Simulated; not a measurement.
**Sr2NiMoO6: a scan of the volume**

This session on Sr2NiMoO6 sets out to follow the energy without spin against volume.

The COD entry's cell or inner coordinates are ideal or old and differ from later refinements, so a difference from it is no clean test against experiment.

Computed with an electronic-structure code (DFT PBE+U, scalar-relativistic, plane waves, PAW, unless a step's input says otherwise).

**1. The system as given**

It takes space group Fm-3m (No. 225, cubic). The conventional cell has a = 7.878 Å, b = 7.878 Å, c = 7.878 Å, α = 90.00°, β = 90.00°, γ = 90.00°. Sr (site symmetry -43m) has 12 O at 2.79 Å as nearest neighbours. Around Ni (site symmetry m-3m) lie 6 O at 1.97 Å. Mo (site symmetry m-3m) is surrounded by 6 O at 1.97 Å. O (site symmetry 4mm) is surrounded by 1 Ni at 1.97 Å and 1 Mo at 1.97 Å and 4 Sr at 2.79 Å.

Coordinates:

```
CELL_PARAMETERS angstrom
0.00000 3.93900 3.93900
3.93900 0.00000 3.93900
3.93900 3.93900 0.00000
ATOMIC_POSITIONS crystal
Sr 0.25000 0.25000 0.25000
Sr 0.75000 0.75000 0.75000
Ni 0.50000 0.50000 0.50000
Mo 0.00000 0.00000 0.00000
O 0.75000 0.25000 0.25000
O 0.25000 0.75000 0.25000
O 0.25000 0.75000 0.75000
O 0.75000 0.25000 0.75000
O 0.25000 0.25000 0.75000
O 0.75000 0.75000 0.25000
```

The structure comes from the Crystallography Open Database; it is used as listed.

**2. The base run, which the others are set against**

input.yaml reads:

```yaml
crystal:
  lattice:
    - [0.0, 3.939, 3.939]
    - [3.939, 0.0, 3.939]
    - [3.939, 3.939, 0.0]
  atoms:
    - { symbol: Sr, position: [0.25, 0.25, 0.25] }
    - { symbol: Sr, position: [0.75, 0.75, 0.75] }
    - { symbol: Ni, position: [0.5, 0.5, 0.5], spin: 1.85 }
    - { symbol: Mo, position: [0.0, 0.0, 0.0] }
    - { symbol: O, position: [0.75, 0.25, 0.25] }
    - { symbol: O, position: [0.25, 0.75, 0.25] }
    - { symbol: O, position: [0.25, 0.75, 0.75] }
    - { symbol: O, position: [0.75, 0.25, 0.75] }
    - { symbol: O, position: [0.25, 0.25, 0.75] }
    - { symbol: O, position: [0.75, 0.75, 0.25] }
basis:
  ecutwfc: 420
kpoints:
  mp_grid: { grid: [6, 6, 6] }
hamiltonian:
  xc: pbe
  hubbard:
    sites:
      - { species: Ni, l: d, u_eff: 6.2 }
      - { species: Mo, l: d, u_eff: 4.38 }
scf:
  occupations: { method: gaussian, width: 0.02 }
output:
  forces: true
  stress: true
  eigenvalues: true
  populations: true
  write_density: true
  write_potential: true
  elf: true
  volumetric_format: npy
magnetization:
  spin_polarized: true
```

Its results, from an earlier run: -2128.9025 eV/atom at zero smearing, pressure 0.90 GPa, largest force 2.411 eV/Å, gap on the mesh 1.50 eV, site moments Ni +1.68, Mo +0.05 μB, in 20 SCF cycles and 2.5 min.

**3. V/V0 = 0.8, start: no spin polarisation**

Changes to input.yaml since step 2:

```diff
@@ -2,5 +2,5 @@
   lattice:
-    - [0.0, 3.939, 3.939]
-    - [3.939, 0.0, 3.939]
-    - [3.939, 3.939, 0.0]
+    - [0.0, 3.6566436831, 3.6566436831]
+    - [3.6566436831, 0.0, 3.6566436831]
+    - [3.6566436831, 3.6566436831, 0.0]
   atoms:
@@ -8,3 +8,3 @@
     - { symbol: Sr, position: [0.75, 0.75, 0.75] }
-    - { symbol: Ni, position: [0.5, 0.5, 0.5], spin: 1.85 }
+    - { symbol: Ni, position: [0.5, 0.5, 0.5] }
     - { symbol: Mo, position: [0.0, 0.0, 0.0] }
@@ -32,8 +32 @@
   eigenvalues: true
-  populations: true
-  write_density: true
-  write_potential: true
-  elf: true
-  volumetric_format: npy
-magnetization:
-  spin_polarized: true
```

On the command line:

```console
> dft run input.yaml --threads 2 --pin off --max-ram 5120MiB --backend cpu --events-out ev --progress --plain --runs-dir out
```

What it wrote, cut to the lines that bear on the results:

```text
Warning: RAYON_NUM_THREADS=2 ignored (pool sized by the plan → 2); use --threads N
Sr: projections on atomic orbitals take those of the free atom [Ar 3d10] 4s2 4p6 5s2, of charge +0.00 (hamiltonian.pseudopotentials.projection_atoms); the dataset's partial waves leave at most 2.8e-6 of an orbital's norm unspanned inside its sphere
Ni: projections on atomic orbitals take those of the free atom [Ne] 3s2 3p6 3d8 4s2, of charge +0.00 (hamiltonian.pseudopotentials.projection_atoms); the dataset's partial waves leave at most 1.6e-6 of an orbital's norm unspanned inside its sphere
[...]
Fermi energy:    16.899966 eV
[...]
--- Forces (eV/Å), atoms counted from 1 ---
  atom   1  Sr    -0.00000000    -0.00000000     0.00000000
  atom   2  Sr    -0.00000000     0.00000000    -0.00000000
  atom   3  Ni     0.00000000    -0.00000000     0.00000000
  atom   4  Mo    -0.00000000     0.00000000    -0.00000000
  atom   5  O      0.22589920    -0.00000000     0.00000000
  atom   6  O      0.00000000     0.22589920    -0.00000000
  atom   7  O     -0.22589920     0.00000000     0.00000000
  atom   8  O     -0.00000000    -0.22589920     0.00000000
[...]
--- Stress (GPa, compression-positive) ---
       59.269294       0.000000      -0.000000
        0.000000      59.269294       0.000000
       -0.000000      -0.000000      59.269294
  P = ⅓ Tr σ = 59.2693 GPa (592.693 kbar)
--- Band table (eV; the first three rows and the last of 16) ---
[...]
Occupation matrices written to <dir>
```

Run time: 13 s. Hardware: 2 threads of Arm Neoverse N1, shared host; peak memory 0.49 GiB.

This run gives -2128.3017 eV/atom at zero smearing, pressure 59.27 GPa, largest force 0.226 eV/Å and no gap on the mesh. The log warns that the count of filled bands differs between k-points.

**4. V/V0 = 0.86, start: no spin polarisation**

Changes to input.yaml since step 3:

```diff
@@ -2,5 +2,5 @@
   lattice:
-    - [0.0, 3.6566436831, 3.6566436831]
-    - [3.6566436831, 0.0, 3.6566436831]
-    - [3.6566436831, 3.6566436831, 0.0]
+    - [0.0, 3.7458650842, 3.7458650842]
+    - [3.7458650842, 0.0, 3.7458650842]
+    - [3.7458650842, 3.7458650842, 0.0]
   atoms:
```

On the command line:

```console
> dft run input.yaml --threads 2 --pin off --max-ram 5120MiB --backend cpu --events-out ev --progress --plain --runs-dir out
```

What it wrote, cut to the lines that bear on the results:

```text
Warning: RAYON_NUM_THREADS=2 ignored (pool sized by the plan → 2); use --threads N
Sr: projections on atomic orbitals take those of the free atom [Ar 3d10] 4s2 4p6 5s2, of charge +0.00 (hamiltonian.pseudopotentials.projection_atoms); the dataset's partial waves leave at most 2.8e-6 of an orbital's norm unspanned inside its sphere
[...]
  atom   5  O     -0.56908925    -0.00000000     0.00000000
  atom   6  O      0.00000000    -0.56908925     0.00000000
  atom   7  O      0.56908925     0.00000000    -0.00000000
  atom   8  O     -0.00000000     0.56908925     0.00000000
[...]
--- Stress (GPa, compression-positive) ---
       33.666817       0.000000      -0.000000
       -0.000000      33.666817       0.000000
       -0.000000      -0.000000      33.666817
  P = ⅓ Tr σ = 33.6668 GPa (336.668 kbar)
--- Band table (eV; the first three rows and the last of 16) ---
[...]
Occupation matrices written to <dir>
```

Wall time 15 s (2 threads of Arm Neoverse N1, shared host); peak memory 0.5 GiB.

This run gives -2128.5112 eV/atom at zero smearing, pressure 33.67 GPa, largest force 0.569 eV/Å and no gap on the mesh. The log warns that the count of filled bands differs between k-points.

**5. V/V0 = 0.92, start: no spin polarisation**

Changes to input.yaml since step 4:

```diff
@@ -2,5 +2,5 @@
   lattice:
-    - [0.0, 3.7458650842, 3.7458650842]
-    - [3.7458650842, 0.0, 3.7458650842]
-    - [3.7458650842, 3.7458650842, 0.0]
+    - [0.0, 3.8310273865, 3.8310273865]
+    - [3.8310273865, 0.0, 3.8310273865]
+    - [3.8310273865, 3.8310273865, 0.0]
   atoms:
@@ -32 +32,5 @@
   eigenvalues: true
+  write_density: true
+  write_potential: true
+  elf: true
+  volumetric_format: npy
```

On the command line:

```console
> dft run input.yaml --threads 2 --pin off --max-ram 5120MiB --backend cpu --events-out ev --progress --plain --runs-dir out
```

What it wrote:

```text
Warning: RAYON_NUM_THREADS=2 ignored (pool sized by the plan → 2); use --threads N
Sr: projections on atomic orbitals take those of the free atom [Ar 3d10] 4s2 4p6 5s2, of charge +0.00 (hamiltonian.pseudopotentials.projection_atoms); the dataset's partial waves leave at most 2.8e-6 of an orbital's norm unspanned inside its sphere
Ni: projections on atomic orbitals take those of the free atom [Ne] 3s2 3p6 3d8 4s2, of charge +0.00 (hamiltonian.pseudopotentials.projection_atoms); the dataset's partial waves leave at most 1.6e-6 of an orbital's norm unspanned inside its sphere
Mo: projections on atomic orbitals take those of the free atom [Ar 3d10] 4s2 4p6 4d5 5s1, of charge +0.00 (hamiltonian.pseudopotentials.projection_atoms); the dataset's partial waves leave at most 6.0e-6 of an orbital's norm unspanned inside its sphere
O: projections on atomic orbitals take those of the free atom [He] 2s2 2p4, of charge +0.00 (hamiltonian.pseudopotentials.projection_atoms); the dataset's partial waves leave at most 1.9e-8 of an orbital's norm unspanned inside its sphere
Engine: dft, aarch64-unknown-linux-gnu
Pseudopotentials: kind: paw
Pseudopotential: Sr, paw, valence charge 10, recommended cutoff 420 eV (normal), Sr.paw
Pseudopotential: Ni, paw, valence charge 18, recommended cutoff 420 eV (normal), Ni.paw
Pseudopotential: Mo, paw, valence charge 14, recommended cutoff 420 eV (normal), Mo.paw
Pseudopotential: O, paw, valence charge 6, recommended cutoff 420 eV (normal), O.paw
Functional definition: PBE
  parameter kappa = 0.804
  parameter beta = 0.06672455060314922
  exchange = pbe_x(kappa = kappa, mu = beta*pi^2/3)
  correlation = pbe_c(beta = beta)
Crystal: 10 atoms, lattice volume = 112.454 Å³
Basis set: ecut = 420 eV, 2133 PW (Γ), exchange–correlation on 80×80×80 points (8 copies of the dense FFT grid, shifted against one another)
Bands: 54, of which v1, the nominal top of the filled ones, is band 44 counted from 1 (43 counted from 0)
Symmetry: 48 space group operations
Space group: Fm-3m (ITA 225), of the structure as read, at distance tolerance 4.8e-5 Å
k-points: 16 of 216
Non-local potential: Sr, projectors of the file, l = 0: 3, l = 1: 2, l = 2: 2
Non-local potential: Ni, projectors of the file, l = 0: 3, l = 1: 2, l = 2: 3, l = 3: 1
Non-local potential: Mo, projectors of the file, l = 0: 3, l = 1: 2, l = 2: 2, l = 3: 1
Non-local potential: O, projectors of the file, l = 0: 2, l = 1: 2, l = 2: 1
PAW form: soft (Blöchl's): semilocal exchange-correlation on the pseudo side does not see the compensation charge
PAW one-centre angular grid: Sr, 110 points (default); XC on 64 Gauss nodes
PAW one-centre angular grid: Ni, 590 points (default); XC on 64 Gauss nodes
PAW one-centre angular grid: Mo, 590 points (default); XC on 64 Gauss nodes
PAW one-centre angular grid: O, 110 points (default); XC on 64 Gauss nodes
Initial density: superposition of atomic densities (chi_scale 0.1, normalization cell, long waves of neutral atoms under a Hubbard term (reshape's long-wave potential 0.00 eV rms, cloud 2.61 Å wide))
Initial wavefunctions: pseudopotential atomic-orbital guess
Functional: x = pbe(κ = 0.804, μ = 0.2195149727645171), c = pbe(β = 0.06672455060314922)
SCF iter   1: F=—  HF=-21298.132605 eV  |F-HF|=—  |Δ(HF+E_count)|=         —  Δρ=2.26e-1  dr2=6.90e1  ethr=3.10e-3  ⟨swp⟩=8.2  Hψ=3773  notcnv=0  defer=3
preconditioner: auto → Resta (q_TF=auto, 2.619 Å⁻¹)  ε∞=5.3  [insulator: Δε(μ)=0.029 eV  Ē_g=13.874 eV  σ=0.020 eV  W_gap=0.65  n_scr=26 (ndim 8)  ℏωp=28.9 eV  f_vac=0.000  D(μ)=5.89/eV (n_scr^D=58)  ε∞_Penn≈5.3]
SCF iter   2: F=—  HF=-21297.802059 eV  |F-HF|=—  |Δ(HF+E_count)|=   3.31e-1  Δρ=5.42e-1  dr2=3.10e2  ethr=3.10e-3  ⟨swp⟩=5.4  Hψ=2702  notcnv=0  defer=70  recentre
preconditioner: auto → Kerker (q_TF=auto, 2.619 Å⁻¹)  [metal: Δε(μ)=0.007 eV  Ē_g=13.218 eV  σ=0.020 eV  W_gap=0.19  n_scr=26 (ndim 8)  ℏωp=28.9 eV  f_vac=0.000  D(μ)=32.40/eV (n_scr^D=724)]
SCF iter   3: F=—  HF=-21290.581507 eV  |F-HF|=—  |Δ(HF+E_count)|=    7.22e0  Δρ=1.39e-1  dr2=2.94e1  ethr=3.10e-3  ⟨swp⟩=4.4  Hψ=2498  notcnv=0  defer=63
SCF iter   4: F=—  HF=-21286.619695 eV  |F-HF|=—  |Δ(HF+E_count)|=    3.96e0  Δρ=4.42e-2  dr2=3.80e0  ethr=3.10e-3  ⟨swp⟩=3.8  Hψ=2070  notcnv=0  defer=78
SCF iter   5: F=—  HF=-21288.926824 eV  |F-HF|=—  |Δ(HF+E_count)|=    2.31e0  Δρ=2.16e-1  dr2=5.81e1  ethr=3.10e-3  ⟨swp⟩=3.9  Hψ=1762  notcnv=0  defer=88  recentre
SCF iter   6: F=—  HF=-21286.194484 eV  |F-HF|=—  |Δ(HF+E_count)|=    2.73e0  Δρ=5.16e-2  dr2=3.05e0  ethr=3.10e-3  ⟨swp⟩=3.7  Hψ=1452  notcnv=0  defer=72
SCF iter   7: F=—  HF=-21286.348112 eV  |F-HF|=—  |Δ(HF+E_count)|=   1.54e-1  Δρ=8.13e-2  dr2=8.78e0  ethr=3.10e-3  ⟨swp⟩=2.8  Hψ=1080  notcnv=0  defer=57  recentre
SCF iter   8: F=—  HF=-21286.143977 eV  |F-HF|=—  |Δ(HF+E_count)|=   2.04e-1  Δρ=2.10e-2  dr2=3.48e-1  ethr=3.10e-3  ⟨swp⟩=2.2  Hψ=986  notcnv=0  defer=57
SCF iter   9: F=—  HF=-21286.219139 eV  |F-HF|=—  |Δ(HF+E_count)|=   7.52e-2  Δρ=1.11e-2  dr2=1.35e-1  ethr=3.96e-4  ⟨swp⟩=2.0  Hψ=1182  notcnv=0  defer=68
SCF iter  10: F=—  HF=-21286.220761 eV  |F-HF|=—  |Δ(HF+E_count)|=   1.62e-3  Δρ=1.32e-2  dr2=1.90e-1  ethr=1.54e-4  ⟨swp⟩=2.5  Hψ=1213  notcnv=0  defer=82
SCF iter  11: F=—  HF=-21286.214219 eV  |F-HF|=—  |Δ(HF+E_count)|=   6.54e-3  Δρ=4.76e-3  dr2=2.42e-2  ethr=1.54e-4  ⟨swp⟩=2.3  Hψ=1024  notcnv=0  defer=76
SCF iter  12: F=—  HF=-21286.213170 eV  |F-HF|=—  |Δ(HF+E_count)|=   1.05e-3  Δρ=1.13e-3  dr2=1.38e-3  ethr=2.75e-5  ⟨swp⟩=2.0  Hψ=852  notcnv=0  defer=74
SCF iter  13: F=—  HF=-21286.213127 eV  |F-HF|=—  |Δ(HF+E_count)|=   4.24e-5  Δρ=1.21e-4  dr2=1.46e-5  ethr=1.57e-6  ⟨swp⟩=1.4  Hψ=800  notcnv=0  defer=74
SCF iter  14: F=—  HF=-21286.213136 eV  |F-HF|=—  |Δ(HF+E_count)|=   8.81e-6  Δρ=1.23e-4  dr2=1.71e-5  ethr=1.66e-8  ⟨swp⟩=2.2  Hψ=1146  notcnv=0  defer=74
SCF iter  15: F=—  HF=-21286.213136 eV  |F-HF|=—  |Δ(HF+E_count)|=   5.35e-7  Δρ=2.17e-5  dr2=5.10e-7  ethr=1.66e-8  ⟨swp⟩=1.8  Hψ=805  notcnv=0  defer=74
SCF iter  16: F=-21286.213136 eV  HF=-21286.213136 eV  |F-HF|=2.55e-8  |Δ(HF+E_count)|=   7.22e-9  Δρ=5.49e-6  dr2=3.12e-8  ethr=1.14e-10  ⟨swp⟩=16.9  Hψ=7499  notcnv=0
SCF 1 converged in 16 iterations: F = -21286.213136 eV  dr2 = 3.12e-8
SCF converged after 16 iterations
Free energy (F): -21286.213136 eV
Harris-Foulkes:  -21286.213136 eV  (|F-HF|=2.55e-8)
Internal energy: -21286.212117 eV  (E = F + TS)
E sigma→0 (E₀):  -21286.212626 eV
Entropy (-TS):   -0.001019 eV (-0.102 meV/atom)
Fermi energy:    13.893736 eV
--- Per-component energies (eV) ---
  E_band       = -525.443734
  E_kinetic    = 2276.408566
  E_local      = -8753.505564  (includes V_loc(G=0)·N_el)
  E_nonlocal   = 1475.606738
  E_hartree    = 3348.701332
  E_xc         = -1063.467467
  E_vxc        = -1235.392114  (∫ρ·V_xc dr)
  E_hubbard    = 8.473119  (on-site DFT+U / exact-exchange correction)
  E_vhub       = -18.431460  (the Hubbard potential's part of the band-sum identity)
  E_paw        = -11170.421508  (= ΣΔE_a)
  E_vpaw       = -967.532024  (= ΣTr[D̂ρ^β])
  E_aug_tail   = 0.014959  (compensation charges beyond the density's cutoff)
  E_ewald      = -7408.022293
  E_smearing   = -0.001019  (= −TS)
  E_closure    = -0.000000  (closes the sum)
  Σ components = -21286.213136   (vs F -21286.213136, Δ=0.00e0)
--- Forces (eV/Å), atoms counted from 1 ---
  atom   1  Sr     0.00000000    -0.00000000     0.00000000
  atom   2  Sr    -0.00000000     0.00000000    -0.00000000
  atom   3  Ni     0.00000000    -0.00000000     0.00000000
  atom   4  Mo    -0.00000000     0.00000000    -0.00000000
  atom   5  O     -1.16358166    -0.00000000     0.00000000
  atom   6  O      0.00000000    -1.16358166    -0.00000000
  atom   7  O      1.16358166     0.00000000    -0.00000000
  atom   8  O     -0.00000000     1.16358166     0.00000000
  atom   9  O     -0.00000000     0.00000000    -1.16358166
  atom  10  O      0.00000000     0.00000000     1.16358166
  max |Σ_I F_I| component: 6.87e-16 eV/Å
--- Stress (GPa, compression-positive) ---
       15.456379       0.000000       0.000000
       -0.000000      15.456379       0.000000
        0.000000      -0.000000      15.456379
  P = ⅓ Tr σ = 15.4564 GPa (154.564 kbar)
--- Band table (eV; the first three rows and the last of 16) ---
  k-point 0: bands = ["-89.1194", "-50.5833", "-49.5616", "-49.5616", "-49.5616", "-24.7315", "-24.7315", "-24.7315", "-21.2243", "-21.1423", "-6.6246", "-5.5668", "-5.5668", "-5.1020", "-5.1020", "-5.1020", "-3.5683", "-3.5683", "-3.5683", "-3.2359", "-3.2359", "-3.2359", "5.6089", "6.1243", "6.1243", "6.7216", "6.7216", "6.7216", "8.0622", "8.0622", "8.0622", "9.6475", "9.6475", "9.6475", "9.9450", "9.9450", "9.9450", "10.7229", "10.7229", "10.7229", "11.2239", "11.2239", "11.2239", "13.0266", "13.0266", "14.1110", "14.1110", "14.1110", "16.8486", "16.8486", "17.9958", "18.4943", "18.4943", "18.4943"]
  k-point 1: bands = ["-89.1194", "-50.5833", "-49.5616", "-49.5616", "-49.5616", "-24.7324", "-24.7317", "-24.7317", "-21.2172", "-21.1466", "-6.6109", "-5.6273", "-5.6273", "-5.3617", "-5.1001", "-5.1001", "-3.4875", "-3.4875", "-3.3352", "-3.2120", "-3.2120", "-3.1299", "5.8222", "6.1700", "6.1700", "6.6391", "6.7841", "6.7841", "7.7682", "8.0320", "8.0320", "9.0072", "9.0072", "9.4691", "10.0186", "10.2778", "10.2778", "10.5557", "10.5557", "10.5789", "11.0199", "11.0199", "11.1292", "13.4273", "13.4273", "14.0855", "14.1281", "14.1281", "17.2189", "17.2189", "18.4239", "18.7626", "18.7626", "18.8083"]
  k-point 2: bands = ["-89.1194", "-50.5832", "-49.5616", "-49.5616", "-49.5616", "-24.7339", "-24.7318", "-24.7318", "-21.1993", "-21.1589", "-6.5282", "-5.8266", "-5.7321", "-5.7321", "-5.1048", "-5.1048", "-3.3247", "-3.3247", "-3.1723", "-3.1723", "-2.9715", "-2.9143", "6.1822", "6.2678", "6.2678", "6.7750", "6.9969", "6.9969", "7.1550", "7.9175", "7.9175", "8.2422", "8.2422", "8.7188", "10.0904", "10.0904", "10.2270", "10.5624", "10.5772", "10.5772", "10.7602", "10.7602", "10.8819", "14.0221", "14.0795", "14.0795", "14.1822", "14.1822", "18.1109", "18.1109", "18.9566", "18.9566", "19.0619", "19.3443"]
  k-point 15: bands = ["-89.1192", "-50.5833", "-49.5616", "-49.5616", "-49.5616", "-24.7342", "-24.7328", "-24.7321", "-21.1819", "-21.1696", "-6.6730", "-6.2620", "-5.6170", "-5.4781", "-5.2852", "-5.2574", "-3.1568", "-3.1179", "-3.0828", "-2.9190", "-2.8137", "-2.7064", "5.1937", "6.1227", "6.1903", "6.7799", "6.9304", "7.4634", "7.6390", "7.8258", "7.8560", "7.8791", "8.8948", "9.2590", "9.2813", "9.5175", "9.5453", "9.7971", "9.8183", "10.5636", "10.9672", "11.2186", "11.3609", "13.4827", "13.7945", "14.0003", "14.4197", "14.7001", "18.0844", "19.1115", "19.4117", "19.5319", "19.6062", "19.7567"]
Occupation matrices written to <dir>
```

Wall time 17 s (2 threads of Arm Neoverse N1, shared host); peak memory 0.53 GiB.

The maps below are laid out on this run's own conventional cell (a, b, c = 7.662, 7.662, 7.662 Å).

Density in a lattice plane of the grid's cell (edges 7.66 and 7.66 Å, at 0.000 of the third edge), which holds Ni and Mo and O.

Values in e/Å³, 12 rows by 12 columns:
```
 3.47  1.00  0.62  1.74  0.52  0.64  3.13  0.64  0.52  1.74  0.62  1.00
 2.00  0.62  0.13  0.11  0.11  0.52  1.82  0.52  0.11  0.11  0.13  0.62
 7.69  1.74  0.11  0.03  0.11  1.74  7.69  1.74  0.11  0.04  0.11  1.74
 1.82  0.52  0.11  0.11  0.13  0.62  2.00  0.62  0.13  0.11  0.11  0.52
 3.13  0.64  0.52  1.74  0.62  1.00  3.47  1.00  0.62  1.74  0.52  0.64
60.88  3.13  1.82  7.69  2.00  3.47  6.24  3.47  2.00  7.69  1.82  3.13
 3.13  0.64  0.52  1.74  0.62  1.00  3.47  1.00  0.62  1.74  0.52  0.64
 1.82  0.52  0.11  0.11  0.13  0.62  2.00  0.62  0.13  0.11  0.11  0.52
 7.69  1.74  0.11  0.04  0.11  1.74  7.69  1.74  0.11  0.03  0.11  1.74
 2.00  0.62  0.13  0.11  0.11  0.52  1.82  0.52  0.11  0.11  0.13  0.62
 3.47  1.00  0.62  1.74  0.52  0.64  3.13  0.64  0.52  1.74  0.62  1.00
 6.24  3.47  2.00  7.69  1.82  3.13 60.88  3.13  1.82  7.69  2.00  3.47
```
Columns run along the first of these edges and rows up along the second, over one cell in 12 and 12 even steps from the bottom left corner. Atoms in the plane (fractional): Ni at (0.00, 0.50), Ni at (0.50, 0.00), Mo at (0.00, 0.00), Mo at (0.50, 0.50), O at (0.25, 0.00), O at (0.75, 0.50), O at (0.25, 0.50), O at (0.75, 0.00), O at (0.00, 0.25), O at (0.50, 0.75), O at (0.00, 0.75), O at (0.50, 0.25).

ELF in the same plane.

Ten even steps from '0' (0.01) to '9' (0.82):
```
896289898124542189898269
642158984111111148985124
654112420136763102421145
899510001599899510001599
279720002797279720002797
899510001599899510001599
763102421145654112420136
111148985124642158984111
542189898269896289898124
862297278387278387279226
542189898269896289898124
111148985124642158984111
763102421145654112420136
899510001599899510001599
279720002797279720002797
899510001599899510001599
654112420136763102421145
642158984111111148985124
896289898124542189898269
278387279226862297278387
```
Columns run along the first of these edges and rows up along the second, over one cell in 24 and 20 even steps from the bottom left corner. Atoms in the plane (fractional): Ni at (0.00, 0.50), Ni at (0.50, 0.00), Mo at (0.00, 0.00), Mo at (0.50, 0.50), O at (0.25, 0.00), O at (0.75, 0.50), O at (0.25, 0.50), O at (0.75, 0.00), O at (0.00, 0.25), O at (0.50, 0.75), O at (0.00, 0.75), O at (0.50, 0.25).

Both are smooth fields of the valence electrons: close to the nuclei they are not physical.

The highest ELF values outside the cores: 0.83 beside O, off the lines to its neighbours, 0.6 Å from O; 0.83 in the shell around O, 0.7 Å from O.

Read-out: -2128.6213 eV/atom at zero smearing, pressure 15.46 GPa, largest force 1.164 eV/Å and no gap on the mesh. The log warns that the count of filled bands differs between k-points.

[end of part 1 of 2]
